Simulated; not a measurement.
Crystal: TeAs.

```
CELL_PARAMETERS angstrom
0.00000 2.96767 2.96767
2.96767 0.00000 2.96767
2.96767 2.96767 0.00000
ATOMIC_POSITIONS crystal
Te 0.50000 0.50000 0.50000
As 0.00000 0.00000 0.00000
```

The cell comes from a database or a generator and needn't be the stable form of this composition.

* Program: an electronic-structure code
* Task: relaxation of cell and atoms
* Functional: PBEsol
* Dispersion: D4
* Potentials or basis: built-in PAW
* Cutoff: 420 eV (not typed: the program's choice for these potentials)
* k mesh: 8 × 8 × 8
* Occupations: fermi-dirac, width 0.05 eV
* Spin: no spin polarisation

At the start: volume 26.14 Å³/atom.

Problem. How do energy, volume and symmetry change on relaxing?

Solution. It ends after 5 steps and the volume is 24.47 Å³/atom (-6.4 %); space group Fm-3m (No. 225, to 0.05 Å).

The path:
```csv
step,energy change (eV),largest force (eV/Å),volume (Å³)
1,0.0000,0.0000,52.27
2,-0.0118,0.0000,46.24
3,-0.0488,0.0000,49.21
4,-0.0493,0.0000,48.94
5,-0.0487,0.0000,48.94
```

Final structure:
```yaml
crystal:
  lattice:
    - [0.00000, 2.90312, 2.90312]
    - [2.90312, 0.00000, 2.90312]
    - [2.90312, 2.90312, 0.00000]
  atoms:
    - { symbol: Te, position: [0.50000, 0.50000, 0.50000] }
    - { symbol: As, position: [0.00000, 0.00000, 0.00000] }
```

Caveat: the plane-wave basis is chosen anew once the cell has moved, so the energies of steps on either side of that aren't comparable; pairwise dispersion overbinds metals, which lowers pressure and volume; the PAW data sets come from PBE, with cores solved anew for the run's functional, which leaves a small shift of forces and pressure.

Timing: the PBEsol+D4 cell relaxation behind this (2 atoms in its input) took 5.4 s of wall time on 2 threads of Arm Neoverse V1, with a peak memory of 0.35 GiB. The command was `dft run input.yaml --threads 2 --pin off --max-ram 5632MiB --backend cpu --events-out ev --progress --plain --runs-dir out`. The host was shared, and the program was a development build.
